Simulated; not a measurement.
# A two-dimensional sheet of ZrS₂: a line through a two-coordinate scan, part 2 of 2

How does the energy of a two-dimensional sheet of ZrS₂ (3 atoms in the cell) vary with thickness: height of S3 above S1, all heights scaled alike, at lattice constant a of the sheet (both vectors scaled alike) = 3.576 Å?

DFT PBE+D3(BJ), scalar-relativistic, plane waves, PAW. The steps go on from the part before.

## Step 7: Grid point (3.576 Å, 2.993 Å)

Contents of input.yaml:

```yaml
crystal:
  lattice:
    - [3.576, 0.0, 0.0]
    - [-1.788, 3.0969068439, 0.0]
    - [0.0, 0.0, 31.8416303012]
  atoms:
    - { symbol: S, position: [0.6666666667, 0.3333333333, 0.4530017783] }
    - { symbol: Zr, position: [0.0, 0.0, 0.5] }
    - { symbol: S, position: [0.3333333333, 0.6666666667, 0.5469982217] }
  periodic: [true, true, false]
basis:
  ecutwfc: 420
kpoints:
  mp_grid: { grid: [9, 9, 1] }
hamiltonian:
  xc: pbe
  pseudopotentials: { kind: paw, paw: { folder: soft_1 } }
  dispersion: d3bj
scf:
  occupations: { method: gaussian, width: 0.02 }
output:
  forces: true
  stress: true
  eigenvalues: true
  write_density: true
  write_potential: true
  elf: true
  volumetric_format: npy
```

Started as:

```bash
> dft run input.yaml --threads 1 --pin off --max-ram 3072MiB --backend cpu --events-out ev --progress --plain --runs-dir out
```

The log of the run:

```text
[... 35 lines left out ...]
SCF 1 converged in 10 iterations: F = -5993.370620 eV  dr2 = 3.64e-8
SCF converged after 10 iterations
Free energy (F): -5993.370620 eV
Harris-Foulkes:  -5993.370620 eV  (|F-HF|=3.13e-8)
Internal energy: -5993.370620 eV  (E = F + TS)
E sigma→0 (E₀):  -5993.370620 eV
Fermi energy:    -5.813515 eV
--- Per-component energies (eV) ---
  E_band       = -483.803328
  E_kinetic    = 528.162958
  E_local      = -31966.232727  (includes V_loc(G=0)·N_el)
  E_nonlocal   = 141.764283
  E_hartree    = 15637.534606
  E_xc         = -333.643336
  E_vxc        = -349.539500  (∫ρ·V_xc dr)
  E_paw        = -4180.478300  (= ΣΔE_a)
  E_vpaw       = -113.043190  (= ΣTr[D̂ρ^β])
  E_aug_tail   = -0.000024  (compensation charges beyond the density's cutoff)
  E_ewald      = 14180.285396
  E_disp       = -0.763476  (pairwise vdW)
  E_smearing   = -0.000000  (= −TS)
  E_closure    = 0.000000  (closes the sum)
  Σ components = -5993.370620   (vs F -5993.370620, Δ=0.00e0)
--- Forces (eV/Å), atoms counted from 1 ---
  atom   1  S      0.00000000     0.00000000     0.05389840
  atom   2  Zr     0.00000000    -0.00000000     0.00000000
  atom   3  S      0.00000000    -0.00000000    -0.05389840
  max |Σ_I F_I| component: 3.70e-17 eV/Å
--- 2D stress c σ (N/m, compression-positive) ---
        1.893264       0.000000       0.000000
        0.000000       1.893264       0.000000
        0.000000       0.000000       0.000000
  P = ½ c Tr σ = 1.8933 N/m
--- Band table (eV; the first three rows and the last of 12) ---
  k-point 0: bands = ["-55.0984", "-33.1824", "-33.0008", "-33.0008", "-18.8890", "-17.7510", "-10.2857", "-8.8345", "-8.8345", "-7.3731", "-6.2447", "-6.2447", "-4.5987", "-4.5987", "-3.9195", "-1.1396"]
  k-point 1: bands = ["-55.0953", "-33.1736", "-33.0409", "-33.0094", "-18.7533", "-17.7622", "-10.1121", "-9.1621", "-8.7626", "-7.0777", "-7.0507", "-6.5925", "-4.5631", "-4.1740", "-3.7103", "-1.6281"]
  k-point 2: bands = ["-55.0874", "-33.1534", "-33.1382", "-33.0309", "-18.4027", "-17.7815", "-9.7578", "-9.4721", "-8.6367", "-8.4265", "-7.0506", "-6.8884", "-4.8519", "-3.5130", "-3.2510", "-1.7855"]
  k-point 11: bands = ["-55.0684", "-33.2293", "-33.2293", "-33.0963", "-17.6313", "-17.6313", "-9.6854", "-9.6854", "-9.5189", "-8.2912", "-8.2912", "-8.0177", "-3.6759", "-3.1610", "-3.1610", "-0.8617"]
```

Run time: 7.8 s. Hardware: 1 thread of Arm Neoverse V1, shared host; peak memory 0.47 GiB.

This gives gap on the mesh 0.86 eV; ionisation potential 6.24 eV; electron affinity 5.38 eV.

Plane-averaged electrostatic potential energy of an electron across the slab, counted from the valence-band top:

(z (Å), V (eV)): (8.55, 6.24), (8.84, 6.24), (9.14, 6.24), (9.43, 6.24), (9.73, 6.24), (10.02, 6.24), (10.32, 6.24), (10.61, 6.24), (10.91, 6.24), (11.20, 6.24), (11.50, 6.24), (11.79, 6.23), (12.09, 6.22), (12.38, 6.18), (12.68, 6.09), (12.97, 5.84), (13.27, 5.20), (13.56, 3.55), (13.86, -0.40), (14.15, -4.10), (14.45, -5.64), (14.74, -6.16), (15.04, -5.81), (15.33, -8.09), (15.63, -11.76), (16.22, -11.76), (16.51, -8.09), (16.81, -5.81), (17.10, -6.16), (17.39, -5.64), (17.69, -4.10), (17.98, -0.40), (18.28, 3.55), (18.57, 5.20), (18.87, 5.84), (19.16, 6.09), (19.46, 6.18), (19.75, 6.22), (20.05, 6.23), (20.34, 6.24), (20.64, 6.24), (20.93, 6.24), (21.23, 6.24), (21.52, 6.24), (21.82, 6.24), (22.11, 6.24), (22.41, 6.24), (22.70, 6.24), (23.00, 6.24), (23.29, 6.24)

Density in a lattice plane of the grid's cell (edges 3.58 and 31.84 Å, at 0.000 of the third edge), which holds Zr.

Ten even steps from ' ' (0.00 e/Å³) to '@' (3.46 e/Å³):
```
            
            
            
            
            
            
            
            
      ..    
@@%%      %%
      ..    
            
            
            
            
            
            
            
            
            
```
Columns run along the first of these edges and rows up along the second, over one cell in 6 and 20 even steps from the bottom left corner. Atoms in the plane (fractional): Zr at (0.00, 0.50).

ELF in the same plane.

Values, 12 rows by 6 columns:
```
0.00 0.00 0.00 0.00 0.00 0.00
0.00 0.00 0.00 0.00 0.00 0.00
0.00 0.00 0.00 0.00 0.00 0.00
0.00 0.00 0.00 0.00 0.00 0.00
0.01 0.05 0.36 0.56 0.36 0.05
0.05 0.79 0.09 0.21 0.09 0.79
0.01 0.05 0.36 0.56 0.36 0.05
0.00 0.00 0.00 0.00 0.00 0.00
0.00 0.00 0.00 0.00 0.00 0.00
0.00 0.00 0.00 0.00 0.00 0.00
0.00 0.00 0.00 0.00 0.00 0.00
0.00 0.00 0.00 0.00 0.00 0.00
```
Columns run along the first of these edges and rows up along the second, over one cell in 6 and 12 even steps from the bottom left corner. Atoms in the plane (fractional): Zr at (0.00, 0.50).

Both are smooth fields of the valence electrons: close to the nuclei they are not physical.

The highest ELF values outside the cores: 0.92 beside S, off the lines to its neighbours, 0.9 Å from S.

## Step 8: Point (3.576 Å, 3.069 Å)

Contents of input.yaml:

```yaml
crystal:
  lattice:
    - [3.576, 0.0, 0.0]
    - [-1.788, 3.0969068439, 0.0]
    - [0.0, 0.0, 31.8416303012]
  atoms:
    - { symbol: S, position: [0.6666666667, 0.3333333333, 0.4518083721] }
    - { symbol: Zr, position: [0.0, 0.0, 0.5] }
    - { symbol: S, position: [0.3333333333, 0.6666666667, 0.5481916279] }
  periodic: [true, true, false]
basis:
  ecutwfc: 420
kpoints:
  mp_grid: { grid: [9, 9, 1] }
hamiltonian:
  xc: pbe
  pseudopotentials: { kind: paw, paw: { folder: soft_1 } }
  dispersion: d3bj
scf:
  occupations: { method: gaussian, width: 0.02 }
output:
  forces: true
  stress: true
  eigenvalues: true
```

Started as:

```bash
> dft run input.yaml --threads 1 --pin off --max-ram 3072MiB --backend cpu --events-out ev --progress --plain --runs-dir out
```

The log of the run:

```text
[... 36 lines left out ...]
SCF 1 converged in 11 iterations: F = -5993.349329 eV  dr2 = 2.51e-9
SCF converged after 11 iterations
Free energy (F): -5993.349329 eV
Harris-Foulkes:  -5993.349329 eV  (|F-HF|=1.55e-9)
Internal energy: -5993.349329 eV  (E = F + TS)
E sigma→0 (E₀):  -5993.349329 eV
Fermi energy:    -5.844419 eV
--- Per-component energies (eV) ---
  E_band       = -483.778469
  E_kinetic    = 526.557928
  E_local      = -31841.602334  (includes V_loc(G=0)·N_el)
  E_nonlocal   = 141.628990
  E_hartree    = 15575.680419
  E_xc         = -333.076721
  E_vxc        = -348.788165  (∫ρ·V_xc dr)
  E_paw        = -4180.378122  (= ΣΔE_a)
  E_vpaw       = -112.937688  (= ΣTr[D̂ρ^β])
  E_aug_tail   = -0.000024  (compensation charges beyond the density's cutoff)
  E_ewald      = 14118.597957
  E_disp       = -0.757423  (pairwise vdW)
  E_smearing   = -0.000000  (= −TS)
  E_closure    = 0.000000  (closes the sum)
  Σ components = -5993.349329   (vs F -5993.349329, Δ=0.00e0)
--- Forces (eV/Å), atoms counted from 1 ---
  atom   1  S     -0.00000000     0.00000000     0.50297829
  atom   2  Zr     0.00000000     0.00000000     0.00000000
  atom   3  S      0.00000000    -0.00000000    -0.50297829
  max |Σ_I F_I| component: 2.22e-16 eV/Å
--- 2D stress c σ (N/m, compression-positive) ---
        0.884997       0.000000       0.000000
       -0.000000       0.884997       0.000000
        0.000000       0.000000       0.000000
  P = ½ c Tr σ = 0.8850 N/m
--- Band table (eV; the first three rows and the last of 12) ---
  k-point 0: bands = ["-55.1770", "-33.2374", "-33.0676", "-33.0676", "-18.8213", "-17.7708", "-10.2619", "-8.6780", "-8.6780", "-7.4128", "-6.2151", "-6.2151", "-4.5935", "-4.5935", "-4.0748", "-1.3264"]
  k-point 1: bands = ["-55.1740", "-33.2289", "-33.1062", "-33.0759", "-18.6899", "-17.7745", "-10.0877", "-9.0361", "-8.6118", "-7.0973", "-7.0361", "-6.5539", "-4.5875", "-4.1867", "-3.8474", "-1.7652"]
  k-point 2: bands = ["-55.1663", "-33.2106", "-33.1992", "-33.0969", "-18.3496", "-17.7754", "-9.7098", "-9.4004", "-8.5045", "-8.3940", "-7.0003", "-6.9482", "-4.9107", "-3.5514", "-3.3700", "-1.8803"]
  k-point 11: bands = ["-55.1478", "-33.2884", "-33.2884", "-33.1549", "-17.5931", "-17.5931", "-9.6253", "-9.6253", "-9.4809", "-8.3023", "-8.3023", "-8.0434", "-3.6173", "-3.2672", "-3.2672", "-0.9618"]
```

It took 5.6 s on 1 thread of Arm Neoverse V1, shared host; peak memory 0.46 GiB.

From the log: gap on the mesh 0.74 eV; ionisation potential 6.22 eV; electron affinity 5.47 eV.

## Step 9: Variant: mp_grid.grid [14, 14, 1], mixing.algorithm msr1, mixing.beta 0.5, ecutwfc left out

input.yaml, as its differences from that of step 8:

```diff
@@ -10,6 +10,4 @@
   periodic: [true, true, false]
-basis:
-  ecutwfc: 420
 kpoints:
-  mp_grid: { grid: [9, 9, 1] }
+  mp_grid: { grid: [14, 14, 1] }
 hamiltonian:
@@ -20,5 +18,6 @@
   occupations: { method: gaussian, width: 0.02 }
+  mixing: { algorithm: msr1, beta: 0.5 }
 output:
   forces: true
+  eigenvalues: true
   stress: true
-  eigenvalues: true
```

Started as:

```bash
> dft run input.yaml --threads 1 --pin off --max-ram 3072MiB --backend cpu --events-out ev --progress --plain --runs-dir out
```

The log of the run:

```text
Warning: RAYON_NUM_THREADS=1 ignored (pool sized by the plan → 1); use --threads N
[... 9 set-up lines as earlier in the session ...]
Crystal: 3 atoms, lattice volume = 352.631 Å³
Basis set: ecut = 420 eV, 6785 PW (Γ), exchange–correlation on 48×48×432 points (8 copies of the dense FFT grid, shifted against one another)
Bands: 16, of which v1, the nominal top of the filled ones, is band 12 counted from 1 (11 counted from 0)
[... 2 set-up lines as earlier in the session ...]
k-points: 24 of 196
[... 8 set-up lines as earlier in the session ...]
SCF iter   1: F=—  HF=-5994.130652 eV  |F-HF|=—  |Δ(HF+E_count)|=         —  Δρ=2.17e-2  dr2=2.62e0  ethr=3.10e-3  ⟨swp⟩=17.5  Hψ=4245  notcnv=0
preconditioner: auto → none  [insulator: Δε(μ)=1.536 eV  Ē_g=8.497 eV  σ=0.020 eV  W_gap=1.00  n_scr=16 (ndim 8)  ℏωp=7.9 eV  f_vac=0.771  D(μ)=0.00/eV (n_scr^D=0)  ε∞_Penn≈1.9]
SCF iter   2: F=—  HF=-5993.503180 eV  |F-HF|=—  |Δ(HF+E_count)|=   6.27e-1  Δρ=1.16e-2  dr2=9.39e-1  ethr=3.10e-3  ⟨swp⟩=4.8  Hψ=1389  notcnv=0
SCF iter   3: F=—  HF=-5993.423600 eV  |F-HF|=—  |Δ(HF+E_count)|=   7.96e-2  Δρ=6.95e-3  dr2=4.68e-1  ethr=3.10e-3  ⟨swp⟩=4.3  Hψ=985  notcnv=0
SCF iter   4: F=—  HF=-5993.354595 eV  |F-HF|=—  |Δ(HF+E_count)|=   6.90e-2  Δρ=3.62e-3  dr2=8.02e-2  ethr=1.95e-3  ⟨swp⟩=2.0  Hψ=668  notcnv=0
SCF iter   5: F=—  HF=-5993.350827 eV  |F-HF|=—  |Δ(HF+E_count)|=   3.77e-3  Δρ=8.47e-4  dr2=3.04e-3  ethr=3.34e-4  ⟨swp⟩=3.0  Hψ=734  notcnv=0
SCF iter   6: F=—  HF=-5993.350723 eV  |F-HF|=—  |Δ(HF+E_count)|=   1.04e-4  Δρ=2.97e-4  dr2=6.23e-4  ethr=1.27e-5  ⟨swp⟩=3.0  Hψ=805  notcnv=0
SCF iter   7: F=—  HF=-5993.350681 eV  |F-HF|=—  |Δ(HF+E_count)|=   4.21e-5  Δρ=1.12e-4  dr2=1.17e-4  ethr=2.59e-6  ⟨swp⟩=2.7  Hψ=635  notcnv=0
SCF iter   8: F=—  HF=-5993.350669 eV  |F-HF|=—  |Δ(HF+E_count)|=   1.19e-5  Δρ=1.66e-5  dr2=8.17e-7  ethr=4.86e-7  ⟨swp⟩=3.3  Hψ=708  notcnv=0
SCF iter   9: F=—  HF=-5993.350689 eV  |F-HF|=—  |Δ(HF+E_count)|=   2.01e-5  Δρ=1.00e-5  dr2=1.15e-6  ethr=4.17e-10  ⟨swp⟩=13.3  Hψ=2940  notcnv=0
SCF iter  10: F=-5993.350689 eV  HF=-5993.350689 eV  |F-HF|=8.94e-9  |Δ(HF+E_count)|=   2.33e-7  Δρ=1.25e-6  dr2=1.21e-8  ethr=4.17e-10  ⟨swp⟩=5.2  Hψ=2005  notcnv=0
SCF 1 converged in 10 iterations: F = -5993.350689 eV  dr2 = 1.21e-8
SCF converged after 10 iterations
Free energy (F): -5993.350689 eV
Harris-Foulkes:  -5993.350689 eV  (|F-HF|=8.94e-9)
Internal energy: -5993.350689 eV  (E = F + TS)
E sigma→0 (E₀):  -5993.350689 eV
Fermi energy:    -5.858771 eV
--- Per-component energies (eV) ---
  E_band       = -483.772051
  E_kinetic    = 526.547588
  E_local      = -31841.603282  (includes V_loc(G=0)·N_el)
  E_nonlocal   = 141.633825
  E_hartree    = 15575.682442
  E_xc         = -333.072708
  E_vxc        = -348.783266  (∫ρ·V_xc dr)
  E_paw        = -4180.379065  (= ΣΔE_a)
  E_vpaw       = -112.939041  (= ΣTr[D̂ρ^β])
  E_aug_tail   = -0.000024  (compensation charges beyond the density's cutoff)
  E_ewald      = 14118.597957
  E_disp       = -0.757423  (pairwise vdW)
  E_smearing   = -0.000000  (= −TS)
  E_closure    = 0.000000  (closes the sum)
  Σ components = -5993.350689   (vs F -5993.350689, Δ=0.00e0)
--- Forces (eV/Å), atoms counted from 1 ---
  atom   1  S      0.00000000     0.00000000     0.50052012
  atom   2  Zr     0.00000000    -0.00000000     0.00000000
  atom   3  S     -0.00000000    -0.00000000    -0.50052012
  max |Σ_I F_I| component: 1.11e-16 eV/Å
--- 2D stress c σ (N/m, compression-positive) ---
        0.867206      -0.000000       0.000000
        0.000000       0.867206       0.000000
        0.000000       0.000000       0.000000
  P = ½ c Tr σ = 0.8672 N/m
--- Band table (eV; the first three rows and the last of 24) ---
  k-point 0: bands = ["-55.1750", "-33.2352", "-33.0659", "-33.0659", "-18.8221", "-17.7716", "-10.2620", "-8.6781", "-8.6781", "-7.4134", "-6.2159", "-6.2159", "-4.5925", "-4.5925", "-4.0739", "-1.3262"]
  k-point 1: bands = ["-55.1737", "-33.2316", "-33.0823", "-33.0694", "-18.7667", "-17.7733", "-10.1886", "-8.8572", "-8.6488", "-7.2476", "-6.6062", "-6.3802", "-4.5540", "-4.3993", "-3.9813", "-1.5654"]
  k-point 2: bands = ["-55.1701", "-33.2216", "-33.1278", "-33.0793", "-18.6095", "-17.7771", "-9.9815", "-9.1787", "-8.5771", "-7.4231", "-6.9993", "-6.7001", "-4.6531", "-3.9985", "-3.7162", "-1.8861"]
  k-point 23: bands = ["-55.1459", "-33.3100", "-33.2603", "-33.1532", "-17.6480", "-17.5502", "-9.8187", "-9.6151", "-9.2464", "-8.3617", "-8.3253", "-7.9666", "-3.8082", "-3.2093", "-3.1262", "-1.1991"]
```

It took 12 s on 1 thread of Arm Neoverse V1, shared host; peak memory 0.49 GiB.

| run | ending | energy change | gap (eV) | force (eV/Å) | cycles | time |
| --- | --- | --- | --- | --- | --- | --- |
| step 8 | converged | 0 | 0.74 | 0.50 | 11 | 5.6 s |
| variant | converged | -0.5 meV/atom | 0.71 | 0.50 | 10 | 12 s |

Changing the k-point mesh and mixing moves the energy by -0.5 meV/atom, and the gap on the mesh goes from 0.74 to 0.71 eV. Mixing only sets the path, so the shift comes from the other change. The energy is not variational in the mesh, so the sign tells nothing. A gap read on a mesh depends on which points the mesh holds, and a coarse mesh shifts the density too. Cost: 10 SCF cycles against 11, 12 s against 5.6 s.

## Step 10: Grid point (3.576 Å, 3.145 Å)

input.yaml, as its differences from that of step 8:

```diff
@@ -6,5 +6,5 @@
   atoms:
-    - { symbol: S, position: [0.6666666667, 0.3333333333, 0.4518083721] }
+    - { symbol: S, position: [0.6666666667, 0.3333333333, 0.4506149658] }
     - { symbol: Zr, position: [0.0, 0.0, 0.5] }
-    - { symbol: S, position: [0.3333333333, 0.6666666667, 0.5481916279] }
+    - { symbol: S, position: [0.3333333333, 0.6666666667, 0.5493850342] }
   periodic: [true, true, false]
```

Started as:

```bash
> dft run input.yaml --threads 1 --pin off --max-ram 3072MiB --backend cpu --events-out ev --progress --plain --runs-dir out
```

The log of the run:

```text
Warning: RAYON_NUM_THREADS=1 ignored (pool sized by the plan → 1); use --threads N
[... 9 set-up lines as earlier in the session ...]
Crystal: 3 atoms, lattice volume = 352.631 Å³
Basis set: ecut = 420 eV, 6785 PW (Γ), exchange–correlation on 48×48×432 points (8 copies of the dense FFT grid, shifted against one another)
Bands: 16, of which v1, the nominal top of the filled ones, is band 12 counted from 1 (11 counted from 0)
[... 2 set-up lines as earlier in the session ...]
k-points: 12 of 81
[... 8 set-up lines as earlier in the session ...]
SCF iter   1: F=—  HF=-5994.071363 eV  |F-HF|=—  |Δ(HF+E_count)|=         —  Δρ=2.17e-2  dr2=2.66e0  ethr=3.10e-3  ⟨swp⟩=17.6  Hψ=2083  notcnv=0
preconditioner: auto → none  [insulator: Δε(μ)=1.455 eV  Ē_g=8.413 eV  σ=0.020 eV  W_gap=1.00  n_scr=16 (ndim 8)  ℏωp=7.9 eV  f_vac=0.769  D(μ)=0.00/eV (n_scr^D=0)  ε∞_Penn≈1.9]
SCF iter   2: F=—  HF=-5993.513474 eV  |F-HF|=—  |Δ(HF+E_count)|=   5.58e-1  Δρ=1.29e-2  dr2=1.39e0  ethr=3.10e-3  ⟨swp⟩=4.8  Hψ=693  notcnv=0
SCF iter   3: F=—  HF=-5993.389567 eV  |F-HF|=—  |Δ(HF+E_count)|=   1.24e-1  Δρ=7.57e-3  dr2=5.90e-1  ethr=3.10e-3  ⟨swp⟩=4.8  Hψ=524  notcnv=0
SCF iter   4: F=—  HF=-5993.304721 eV  |F-HF|=—  |Δ(HF+E_count)|=   8.48e-2  Δρ=3.90e-3  dr2=9.81e-2  ethr=2.46e-3  ⟨swp⟩=2.2  Hψ=328  notcnv=0
SCF iter   5: F=—  HF=-5993.294193 eV  |F-HF|=—  |Δ(HF+E_count)|=   1.05e-2  Δρ=7.26e-4  dr2=1.76e-3  ethr=4.09e-4  ⟨swp⟩=3.2  Hψ=397  notcnv=0
SCF iter   6: F=—  HF=-5993.294725 eV  |F-HF|=—  |Δ(HF+E_count)|=   5.32e-4  Δρ=3.06e-4  dr2=6.28e-4  ethr=7.35e-6  ⟨swp⟩=3.8  Hψ=470  notcnv=0  defer=1
SCF iter   7: F=—  HF=-5993.294657 eV  |F-HF|=—  |Δ(HF+E_count)|=   6.81e-5  Δρ=1.02e-4  dr2=1.18e-4  ethr=2.62e-6  ⟨swp⟩=2.5  Hψ=343  notcnv=0
SCF iter   8: F=—  HF=-5993.294649 eV  |F-HF|=—  |Δ(HF+E_count)|=   7.22e-6  Δρ=5.97e-5  dr2=1.49e-5  ethr=4.93e-7  ⟨swp⟩=3.2  Hψ=341  notcnv=0
SCF iter   9: F=—  HF=-5993.294676 eV  |F-HF|=—  |Δ(HF+E_count)|=   2.62e-5  Δρ=2.49e-5  dr2=3.50e-6  ethr=6.22e-8  ⟨swp⟩=3.1  Hψ=360  notcnv=0
SCF iter  10: F=-5993.294675 eV  HF=-5993.294675 eV  |F-HF|=1.27e-8  |Δ(HF+E_count)|=   7.97e-7  Δρ=1.83e-6  dr2=1.87e-8  ethr=4.17e-10  ⟨swp⟩=9.8  Hψ=1510  notcnv=0
SCF 1 converged in 10 iterations: F = -5993.294675 eV  dr2 = 1.87e-8
SCF converged after 10 iterations
Free energy (F): -5993.294675 eV
Harris-Foulkes:  -5993.294675 eV  (|F-HF|=1.27e-8)
Internal energy: -5993.294675 eV  (E = F + TS)
E sigma→0 (E₀):  -5993.294675 eV
Fermi energy:    -5.869904 eV
--- Per-component energies (eV) ---
  E_band       = -483.706032
  E_kinetic    = 525.012743
  E_local      = -31716.269218  (includes V_loc(G=0)·N_el)
  E_nonlocal   = 141.512432
  E_hartree    = 15513.459811
  E_xc         = -332.518585
  E_vxc        = -348.048095  (∫ρ·V_xc dr)
  E_paw        = -4180.284927  (= ΣΔE_a)
  E_vpaw       = -112.840222  (= ΣTr[D̂ρ^β])
  E_aug_tail   = -0.000023  (compensation charges beyond the density's cutoff)
  E_ewald      = 14056.544399
  E_disp       = -0.751307  (pairwise vdW)
  E_smearing   = -0.000000  (= −TS)
  E_closure    = 0.000000  (closes the sum)
  Σ components = -5993.294675   (vs F -5993.294675, Δ=0.00e0)
--- Forces (eV/Å), atoms counted from 1 ---
  atom   1  S      0.00000000     0.00000000     0.93180185
  atom   2  Zr     0.00000000     0.00000000     0.00000000
  atom   3  S     -0.00000000    -0.00000000    -0.93180185
  max |Σ_I F_I| component: 7.68e-29 eV/Å
--- 2D stress c σ (N/m, compression-positive) ---
       -0.007201       0.000000       0.000000
        0.000000      -0.007201       0.000000
        0.000000       0.000000       0.000000
  P = ½ c Tr σ = -0.0072 N/m
--- Band table (eV; the first three rows and the last of 12) ---
  k-point 0: bands = ["-55.2537", "-33.2905", "-33.1339", "-33.1339", "-18.7544", "-17.7849", "-10.2387", "-8.5241", "-8.5241", "-7.4513", "-6.1805", "-6.1805", "-4.5900", "-4.5900", "-4.2252", "-1.5050"]
  k-point 1: bands = ["-55.2507", "-33.2824", "-33.1711", "-33.1420", "-18.6269", "-17.7816", "-10.0639", "-8.9136", "-8.4631", "-7.1308", "-6.9997", "-6.5111", "-4.6169", "-4.2008", "-3.9762", "-1.8997"]
  k-point 2: bands = ["-55.2432", "-33.2678", "-33.2581", "-33.1624", "-18.2962", "-17.7654", "-9.6691", "-9.3231", "-8.3730", "-8.3561", "-7.0037", "-6.9465", "-4.9688", "-3.5910", "-3.4863", "-1.9764"]
  k-point 11: bands = ["-55.2250", "-33.3476", "-33.3476", "-33.2116", "-17.5525", "-17.5525", "-9.5629", "-9.5629", "-9.4399", "-8.3102", "-8.3102", "-8.0624", "-3.5637", "-3.3736", "-3.3736", "-1.0659"]
```

Run time: 6 s. Hardware: 1 thread of Arm Neoverse V1, shared host; peak memory 0.46 GiB.

From the log: gap on the mesh 0.62 eV (a mesh can miss band crossings, so it may be none).

## Step 11: What came out

What follows sums up all 2 parts.

| thickness: height of S3 above S1, all heights scaled alike (Å) | step | energy (meV/atom) | slope (meV/atom per Å) | band gap on the k-mesh (eV) |
| --- | --- | --- | --- | --- |
| 2.690 | 3 | 92 | −639 | 1.35 |
| 2.765 | 4 | 50 | −468 | 1.23 |
| 2.841 | 5 | 21 | −300 | 1.11 |
| 2.917 | 6 | 4.5 | −138 | 0.98 |
| 2.993 | 7 | 0 | 18 | 0.86 |
| 3.069 | 8 | 7 | 168 | 0.74 |
| 3.145 | 10 | 25 | 311 | 0.62 |

Energies count from the lowest point of the line. Slopes come from the forces (and the stress, where the cell changes), not from differences of energies.

| run | outcome |
| --- | --- |
| step 9, run with mp_grid.grid [14, 14, 1], mixing.algorithm msr1, mixing.beta 0.5, ecutwfc left out (against step 8) | -0.5 meV/atom; the gap on the mesh goes from 0.74 to 0.71 eV |

Of the points computed the energy is lowest at 2.993 Å. A fit to energies and slopes at the lowest point and its two neighbours puts the minimum at 2.9843 Å, with a curvature of about 2000 meV/atom per Å². The highest point computed, at 2.690 Å, lies 92 meV/atom above the lowest. This is one cut through a surface in two coordinates; the map's lowest point lies off it.

These are semilocal Kohn-Sham gaps, which aren't the measured quantity. Such gaps usually fall short of the measured ones.
